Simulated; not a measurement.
Program: an electronic-structure code.

Input file:

```yaml
crystal:
  lattice:
    - [-4.5941, -4.5941, 0.0]
    - [4.5941, -4.5941, 0.0]
    - [0.0, 0.0, 5.9178]
  atoms:
    - { symbol: Ti, position: [0.50943862, 0.47048477, -0.00851589] }
    - { symbol: Ti, position: [0.04232914, 0.51727451, 0.2335569] }
    - { symbol: O, position: [0.20497639, 0.47545212, -0.02669773] }
    - { symbol: O, position: [0.02692445, 0.19292352, 0.26499644] }
    - { symbol: O, position: [0.80975131, 0.47834892, 0.02292699] }
    - { symbol: O, position: [0.0261726, 0.80533821, 0.22010507] }
    - { symbol: Ti, position: [0.47815981, 0.56251378, 0.50559124] }
    - { symbol: Ti, position: [-0.01166269, 0.50316311, 0.75938908] }
    - { symbol: O, position: [0.19483136, 0.53369052, 0.51525402] }
    - { symbol: O, position: [-0.02319439, 0.18956032, 0.7160506] }
    - { symbol: O, position: [0.80686424, 0.55070654, 0.48904599] }
    - { symbol: O, position: [-0.01019904, 0.7993054, 0.78223167] }
    - { symbol: Ti, position: [-0.0095741, 0.02793215, -0.00846956] }
    - { symbol: Ti, position: [0.4574652, -0.0188084, 0.23359323] }
    - { symbol: O, position: [0.69007043, 0.02020928, 0.02293558] }
    - { symbol: O, position: [0.4737079, 0.6931151, 0.2200811] }
    - { symbol: O, position: [0.2948822, 0.0230934, -0.02669279] }
    - { symbol: O, position: [0.4729019, 0.30559808, 0.26507129] }
    - { symbol: Ti, position: [0.02176451, -0.06422243, 0.50567488] }
    - { symbol: Ti, position: [0.51157635, -0.00480033, 0.75945282] }
    - { symbol: O, position: [0.69299963, -0.05226828, 0.48903907] }
    - { symbol: O, position: [0.51001009, 0.69911037, 0.78218424] }
    - { symbol: O, position: [0.30501414, -0.03508215, 0.51529455] }
    - { symbol: O, position: [0.52299779, 0.3088192, 0.71605961] }
    - { symbol: In, position: [0.74995777, 0.24921007, 0.42593772] }
magnetization:
  spin_polarized: true
basis:
  ecutwfc: 420.0
kpoints:
  mp_grid: { grid: [2, 2, 2] }
hamiltonian:
  xc: pbesol
  pseudopotentials: { kind: paw, paw: { folder: soft_1 } }
scf:
  occupations: { method: gaussian, width: 0.02 }
  lower_state_search: "off"
  max_iter: 87
neb:
  images: 5
  f_tol: 0.05
  initial_path: idpp
  max_iterations: 8
  optimiser: fire
  final_atoms:
    - { symbol: Ti, position: [0.50936212, 0.47121394, 0.0081286] }
    - { symbol: Ti, position: [-0.0117106, 0.50369689, 0.24011024] }
    - { symbol: O, position: [0.20492331, 0.47629453, 0.02605673] }
    - { symbol: O, position: [-0.02344781, 0.19026472, 0.28362597] }
    - { symbol: O, position: [0.8097002, 0.47846796, -0.02356553] }
    - { symbol: O, position: [-0.01053356, 0.79983686, 0.21757019] }
    - { symbol: Ti, position: [0.4782074, 0.56314043, 0.49395122] }
    - { symbol: Ti, position: [0.04245849, 0.5176705, 0.76569802] }
    - { symbol: O, position: [0.19491344, 0.5338204, 0.48421128] }
    - { symbol: O, position: [0.02712588, 0.19328501, 0.73451165] }
    - { symbol: O, position: [0.80677692, 0.55114977, 0.51052859] }
    - { symbol: O, position: [0.02589732, 0.80572836, 0.77932781] }
    - { symbol: Ti, position: [-0.00952596, 0.02854512, 0.00812696] }
    - { symbol: Ti, position: [0.51154704, -0.00393537, 0.24010957] }
    - { symbol: O, position: [0.69013507, 0.02128546, -0.02356755] }
    - { symbol: O, position: [0.51036876, 0.69992485, 0.2175709] }
    - { symbol: O, position: [0.29490994, 0.02345883, 0.02605771] }
    - { symbol: O, position: [0.52327955, 0.30949526, 0.2836259] }
    - { symbol: Ti, position: [0.02162946, -0.06337931, 0.49395068] }
    - { symbol: Ti, position: [0.45737393, -0.01791037, 0.76569802] }
    - { symbol: O, position: [0.69305862, -0.05138645, 0.51052921] }
    - { symbol: O, position: [0.4739426, 0.69403176, 0.77932834] }
    - { symbol: O, position: [0.30492002, -0.03405154, 0.48421012] }
    - { symbol: O, position: [0.47271104, 0.30647403, 0.7345141] }
  order_check: true
```

Run as:

```bash
$ dft run input.yaml --threads 4 --pin off --max-ram 10240MiB --backend cpu --events-out ev --progress --plain --runs-dir out
```

**Question.** Does this input run?

**Answer.** The input was rejected before any iteration.

```
Error: invalid value for `neb.final_atoms`: lists 24 atoms but crystal.atoms has 25 — the final endpoint must contain the same atoms in the same order
```

Cost: the PBEsol path search behind this (25 atoms in its input) lasted 0.02 s of wall time on 4 threads of Arm Neoverse V2. The host was shared, so the time is rough. The program was a development build.
